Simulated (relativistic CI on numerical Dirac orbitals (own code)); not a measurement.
# Be I (Be): levels and lines

The task is the spectrum of Be: levels, purity of their labels, lifetimes and lines; further runs change one setting each.

The numbers are computed with relativistic CI on numerical Dirac orbitals (own code) version 3 (Dirac-Coulomb-Breit CI, KLI orbitals optimised for each configuration, model QED (radiative potential, 1s self-energy scaled to tabulated hydrogen-like ionisation energies), valence Slater integrals scaled by 0.85, P86 correlation energy added to each configuration), except any that are marked as measured or tabulated.

## 1. What is computed

| Property | Result |
| --- | --- |
| ion | Be (Be I) |
| nuclear charge | 4 |
| electrons | 4 |
| isotope | A = 9 |
| first configuration typed | [He] 2s2 |

Outer shells as boxes (Hund's rule):

first configuration typed
```
[He] core
2s [↑↓]
```

## 2. The main run

Settings, as recorded:

```ini
atom Be  Z=4  charge=0  electrons=4
nucleus A=9  rms_radius_fm=2.5190
hamiltonian dirac-coulomb  breit=on  qed=on  c_scale=1
orbitals kli  potential=per-configuration
slater_scale 0.85
correlation p86
mixing on
configurations
  [He] 2s2
  [He] 2s 2p
  [He] 2s 3s
  [He] 2p2
  [He] 2s 3p
  [He] 2s 3d
  [He] 2p 3s
  [He] 2s 4s
  [He] 2s 4p
  [He] 2s 4d
  [He] 2s 4f
  [He] 2p 3p
  [He] 3s2
  [He] 3s 3p
end
```

Command:

```bash
$ python run_levels.py task.json out
```

One command runs all members of the session, one after another, from task.json.

## 4. Slater integrals scaled by 0.75

The settings differ from step 2 so:

```diff
@@ -4,3 +4,3 @@
 orbitals kli  potential=per-configuration
-slater_scale 0.85
+slater_scale 0.75
 correlation p86
```

## 5. Slater integrals scaled by 1

The settings differ from step 4 so:

```diff
@@ -4,3 +4,3 @@
 orbitals kli  potential=per-configuration
-slater_scale 0.75
+slater_scale 1
 correlation p86
```

## 6. Without configuration mixing

The settings differ from step 5 so:

```diff
@@ -4,5 +4,5 @@
 orbitals kli  potential=per-configuration
-slater_scale 1
+slater_scale 0.85
 correlation p86
-mixing on
+mixing off
 configurations
```

## 7. Without QED terms

The settings differ from step 6 so:

```diff
@@ -2,3 +2,3 @@
 nucleus A=9  rms_radius_fm=2.5190
-hamiltonian dirac-coulomb  breit=on  qed=on  c_scale=1
+hamiltonian dirac-coulomb  breit=on  qed=off  c_scale=1
 orbitals kli  potential=per-configuration
@@ -6,3 +6,3 @@
 correlation p86
-mixing off
+mixing on
 configurations
```

(Steps that only read results are left out.)

What does the calculation give? Wanted: lowest level; first excitation; lowest level of the other parity; fastest E1 line; ionisation energy; mean error of paired levels.

As calculated:

| run | time | mean size of shift, levels followed (cm⁻¹) | lowest level | ionisation energy (eV) | mean error to measured (cm⁻¹) |
| --- | --- | --- | --- | --- | --- |
| main run | 0.4 s | 0 | 2s2 1S0 | 8.7925 | 453 |
| Slater integrals scaled by 0.75 | 0.4 s | 1090 | 2s2 1S0 | 8.7925 | 863 |
| Slater integrals scaled by 1 | 0.4 s | 1764 | 2s2 1S0 | 8.7925 | 2067 |
| without configuration mixing | 0.4 s | 5953 | 2s2 1S0 | - | - |
| without QED terms | 0.26 s | 1.2 | 2s2 1S0 | 8.7926 | 454 |

The measured ionisation energy (NIST) is 9.3227 eV.

| quantity | value |
| --- | --- |
| lowest level | 2s2 1S0 |
| first excitation | 2s 2p 3P°0, 21628 cm⁻¹ |
| lowest level of the other parity | 2s 2p 3P°0, 21628 cm⁻¹ |
| levels in the model | 53 |
| fastest E1 line (by rate) to the lowest level among the lowest 33 of 53 levels | 224.2 nm, from 2s 2p 1P°1 |
| ionisation energy | 8.7925 eV |
| ionisation energy, measured (NIST) | 9.3227 eV |
| mean error of paired levels | 453 cm⁻¹ over 13 |

The lowest level is 2s2 1S0, 92 % pure in LS and 92 % in jj coupling; over the low levels the means are 95 and 80 %, so LS coupling describes them better. Against the measured ionisation energy the result lies 5.7 % low. Of the changes tried, the run «without configuration mixing» moves the low levels most, by 5953 cm⁻¹ on average. No change brings the levels clearly nearer the measured ones. The scale of 0.85 was itself chosen against such measured levels. Near neutrality, missing correlation can shift configurations against each other by thousands of cm⁻¹. Lifetimes count radiative decay inside the model alone.

**Sources of the measured values.**

From NIST: ionisation energy of Be 9.3227 eV.

Timing: 5 timed runs behind this took 0.26 to 0.4 s of wall time each (median 0.4 s), on one thread (processor not recorded).
